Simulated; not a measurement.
# NaNb2Os: what a guessed cell relaxes into, part 2 of 4

The task: take a trial cell of NaNb2Os to zero force and stress.

DFT PBE, scalar-relativistic, plane waves, PAW.

## 4. Spin check on a coarse mesh

Contents of input.yaml:

```yaml
crystal:
  lattice:
    - [2.8977544324, 0.0, 0.0]
    - [0.0, 2.8977544324, 0.0]
    - [0.0, 0.0, 9.6403588742]
  atoms:
    - { symbol: Na, position: [0.0, 0.0, 0.5] }
    - { symbol: Nb, position: [0.5, 0.5, 0.8126356046], spin: 1.0 }
    - { symbol: Nb, position: [0.5, 0.5, 0.1873643954], spin: 1.0 }
    - { symbol: Os, position: [0.0, 0.0, 0.0], spin: 1.0 }
basis:
  ecutwfc: 420
kpoints:
  mp_grid: { grid: [6, 6, 2] }
hamiltonian:
  xc: pbe
scf:
  occupations: { method: gaussian, width: 0.1 }
  lower_state_search: "off"
output:
  forces: true
  stress: true
  eigenvalues: true
  populations: true
magnetization:
  spin_polarized: true
```

On the command line:

```sh
dft run input.yaml --threads 1 --pin off --max-ram 2048MiB --backend cpu --events-out ev --progress --plain --runs-dir out
```

The log of the run (excerpt; [...] marks lines left out):

```text
[...]
SCF converged after 18 iterations
Magnetization: 0.0000 μB (25.5000 up, 25.5000 down)
Absolute magnetization: 0.0000 μB (∫|ρ↑−ρ↓|, with the PAW one-centre terms)
Spin contamination: 0.0000 ħ² per cell (⟨S²⟩ above its minimum at these occupations)
[...]
       -0.083416      -0.000000      -0.000000
       -0.000000      -0.083416      -0.000000
       -0.000000      -0.000000      -0.099272
  P = ⅓ Tr σ = -0.0887 GPa (-0.887 kbar)
--- Band table (eV; the first three rows and the last of 40) ---
[...]
--- Löwdin populations: 4 sites ---
  site symbol       q [e]    m [muB]
     0     Na      8.7167     0.0000
     1     Nb     13.1611     0.0000
     2     Nb     13.1611     0.0000
     3     Os     15.6537     0.0000
  spilling = 0.006027 (of n_electrons = 51.000000)
```

Run time: 13 s. Hardware: 1 thread of Arm Neoverse V1, shared host; peak memory 0.38 GiB.

Per atom:

```
atom  Löwdin electrons
 Na1              8.72
 Nb2             13.16
 Nb3             13.16
 Os4             15.65
```

The Löwdin counts miss 0.31 of the 51 electrons, which the atomic orbitals do not span, so they are no charges.

The same cell is solved with trial moments on Nb and Os. The largest site moment that stays is 0.00 μB and the cell's total 0.00 μB. The workflow keeps spin only above 0.25 μB on a site, so the next run goes without spin.

(Part 2 of 4 ends here.)
